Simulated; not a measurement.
# SiAsH (triplet): inputs that go wrong at a displaced geometry (v2)

4 inputs are run for SiAsH (triplet) as typed; the log has to tell whether the result can be used and what must change.

The runs use an electronic-structure code, Gaussian basis; the settings change from run to run.

26 further runs of the same task are left out: 12 that didn't finish, 14 set aside as unsound or not needed. Runs told in other sessions of the task aren't counted.

### Step 1. The system

The geometry is a PBE0/def2-TZVP stationary point (not a proven minimum) with its atoms shifted at random (size 0.100 Å). No spin-orbit coupling is included. The filled d shell of As may be among the frozen orbitals whatever the setting's name suggests.

3 atoms, charge 0, spin multiplicity 3.

Atoms are counted from 1 here; the program's logs count them from 0.

Bond lengths: Si1–As2 2.370 Å, As2–H3 1.505 Å. Angles: Si1–As2–H3 97.3°.

### Step 2. Attempt 1

in.yaml reads:

```yaml
crystal:
  periodic: [false, false, false]
  atoms:
    - {symbol: Si, position_ang: [0.119613, 0.022165, 1.727802]}
    - {symbol: As, position_ang: [-0.045261, -0.027921, -0.636048]}
    - {symbol: H, position_ang: [0.031360, 1.457837, -0.865562]}
basis:
  gaussian: {orbitals: STO-3G, point_charges: [{charge: -1.00, position_ang: [3.122, -0.840, -0.349]}]}
magnetization: {spin_polarized: false, initial_magnetization: 2}
correlation: {method: sc_nevpt2, electrons: outside_noble_gas, active_space: {window: {electrons: 4, orbitals: 4}, places: [1, 2]}}
```

Run with:

```
> dft run in.yaml --threads 1 --pin off --events-out ev --progress --plain --max-ram 2393MiB
```

The log of the run:

```text
Error: invalid value for `correlation.active_space`: name one of window, places and ras
```

It took 0.03 s on 1 thread of Intel Xeon Platinum 8259CL at 2.50GHz, shared host.

What is wrong: The run was refused. The active space is defined twice. Fix: keep one definition.

### Step 3. Attempt 2

in.yaml reads:

```yaml
crystal:
  periodic: [false, false, false]
  atoms:
    - {symbol: Si, position_ang: [0.119613, 0.022165, 1.727802]}
    - {symbol: As, position_ang: [-0.045261, -0.027921, -0.636048]}
    - {symbol: H, position_ang: [0.031360, 1.457837, -0.865562]}
basis:
  gaussian: {orbitals: cc-pVDZ}
magnetization: {spin_polarized: false, initial_magnetization: 2}
correlation: {method: fic_mrcisd_q, electrons: all, active_space: {window: {electrons: 4, orbitals: 4}, states: [{multiplicity: 3, irrep: 12, weights: [1]}]}}
scf: {lower_state_search: light}
```

Same command.

The log of the run:

```text
Functional definition: HF
  name "HF"
  cite "Fock, Z. Phys. 61, 126 (1930) doi:10.1007/BF01340294"
  parent pbe
  exchange = exact_x
  correlation = 0
the irreps are read with x along [0.062, 0.998, -0.004], y along [0.068, -0.000, 0.998] and z along [0.996, -0.062, -0.068] of the geometry given
973 factors; integrals over basis functions are off by at most 2.2e-7 eV
mean field evaluation 1: about -68670.3336 eV, gradient 7.0e0 eV
mean field evaluation 2: about -68670.3510 eV, gradient 7.1e0 eV
mean field evaluation 4: about -68670.8480 eV, gradient 7.5e-1 eV
mean field evaluation 8: about -68670.8544 eV, gradient 2.4e-1 eV
mean field evaluation 16: about -68670.1327 eV, gradient 5.2e0 eV
mean field evaluation 32: about -68670.4515 eV, gradient 2.7e-5 eV
mean field evaluation 64: about -68669.3167 eV, gradient 8.8e-1 eV
mean field evaluation 96: about -68670.1374 eV, gradient 6.9e-2 eV
mean field evaluation 128: about -68670.4515 eV, gradient 2.7e-6 eV
mean field -68670.85559881 eV, -2523.6073964787 hartree, gradient 1.8e-6 eV, S^2 2.000000; 15 other end points of the search recorded, 0 dependent functions left out
reference -68670.85559881 eV, -2523.6073964787 hartree; 25, 23 occupied and 25, 27 virtual orbitals, 973 factors
Error: the irrep 12 is not accepted for these orbitals, which take A', A'', or 1 to 2
```

It took 6.5 s on 1 thread of Intel Xeon Platinum 8259CL at 2.50GHz, shared host.

What is wrong: The run stopped with an error. The symmetry label isn't among those of the (sub)group in which the program labels its orbitals. Fix: name an irrep that the log lists.

### Step 4. Attempt 3

in.yaml reads:

```yaml
crystal:
  periodic: [false, false, false]
  atoms:
    - {symbol: Si, position_ang: [0.119613, 0.022165, 1.727802]}
    - {symbol: As, position_ang: [-0.045261, -0.027921, -0.636048]}
    - {symbol: H, position_ang: [0.031360, 1.457837, -0.865562]}
basis:
  gaussian: {orbitals: STO-3G}
magnetization: {spin_polarized: false, initial_magnetization: 2}
correlation: {method: mp2, frozen_orbitals: {Si: 9}}
accuracy: high
scf: {lower_state_search: light}
output: {forces: true}
```

The command is unchanged.

The log of the run:

```text
Functional definition: HF
  name "HF"
  cite "Fock, Z. Phys. 61, 126 (1930) doi:10.1007/BF01340294"
  parent pbe
  exchange = exact_x
  correlation = 0
Error: "frozen_orbitals" has no count for As
```

Run time: 0.03 s. Hardware: 1 thread of Intel Xeon Platinum 8259CL at 2.50GHz, shared host.

**Diagnosis.** The run was refused. The frozen-orbital counts are incomplete or too large. To mend it, leave frozen_orbitals out, or give each element a count that its core has.

### Step 5. Attempt 4

in.yaml reads:

```yaml
crystal:
  periodic: [false, false, false]
  atoms:
    - {symbol: Si, position_ang: [0.119613, 0.022165, 1.727802]}
    - {symbol: As, position_ang: [-0.045261, -0.027921, -0.636048]}
    - {symbol: H, position_ang: [0.031360, 1.457837, -0.865562]}
basis:
  gaussian: {orbitals: 6-31G}
magnetization: {spin_polarized: false, initial_magnetization: 2}
correlation: {active_space: {window: {electrons: 4, orbitals: 4}, states: [{multiplicity: 3, irrep: 12, weights: [1]}]}}
```

Launched as before.

The log of the run:

```text
Functional definition: HF
  name "HF"
  cite "Fock, Z. Phys. 61, 126 (1930) doi:10.1007/BF01340294"
  parent pbe
  exchange = exact_x
  correlation = 0
the irreps are read with x along [0.062, 0.998, -0.004], y along [0.068, -0.000, 0.998] and z along [0.996, -0.062, -0.068] of the geometry given
749 factors; integrals over basis functions are off by at most 1.8e-7 eV
mean field evaluation 1: about -68659.9067 eV, gradient 7.6e0 eV
mean field evaluation 2: about -68659.9099 eV, gradient 7.6e0 eV
mean field evaluation 4: about -68660.4570 eV, gradient 1.7e0 eV
mean field evaluation 8: about -68660.4765 eV, gradient 1.1e-2 eV
mean field evaluation 16: about -68660.5023 eV, gradient 4.3e-1 eV
mean field evaluation 32: about -68660.4763 eV, gradient 1.0e-1 eV
mean field evaluation 64: about -68660.9753 eV, gradient 6.4e-1 eV
mean field evaluation 96: about -68659.5648 eV, gradient 8.8e-1 eV
mean field -68661.03587741 eV, -2523.2465283730 hartree, gradient 1.9e-6 eV, S^2 2.000000; 15 other end points of the search recorded, 0 dependent functions left out
reference -68661.03587741 eV, -2523.2465283730 hartree; 25, 23 occupied and 19, 21 virtual orbitals, 749 factors
Error: the irrep 12 is not accepted for these orbitals, which take A', A'', or 1 to 2
```

Run time: 4.5 s. Hardware: 1 thread of Intel Xeon Platinum 8259CL at 2.50GHz, shared host.

**Diagnosis.** The run stopped with an error. The symmetry label isn't among those of the (sub)group in which the program labels its orbitals. To mend it, name an irrep that the log lists.

### Step 6. How the runs ended

```csv
attempt,level,ended,cause,time
1,"NEVPT2(4,4)/STO-3G",refused,the active space is defined twice,0.03 s
2,"MRCISD+Q(4,4)/cc-pVDZ",stopped by an error,the symmetry label isn't among those of the (sub)group in which the program labels its orbitals,6.5 s
3,MP2 on ROHF/STO-3G,refused,the frozen-orbital counts are incomplete or too large,0.03 s
4,"CASSCF(4,4)/6-31G",stopped by an error,the symmetry label isn't among those of the (sub)group in which the program labels its orbitals,4.5 s
```

2 refused, 2 stopped by an error.
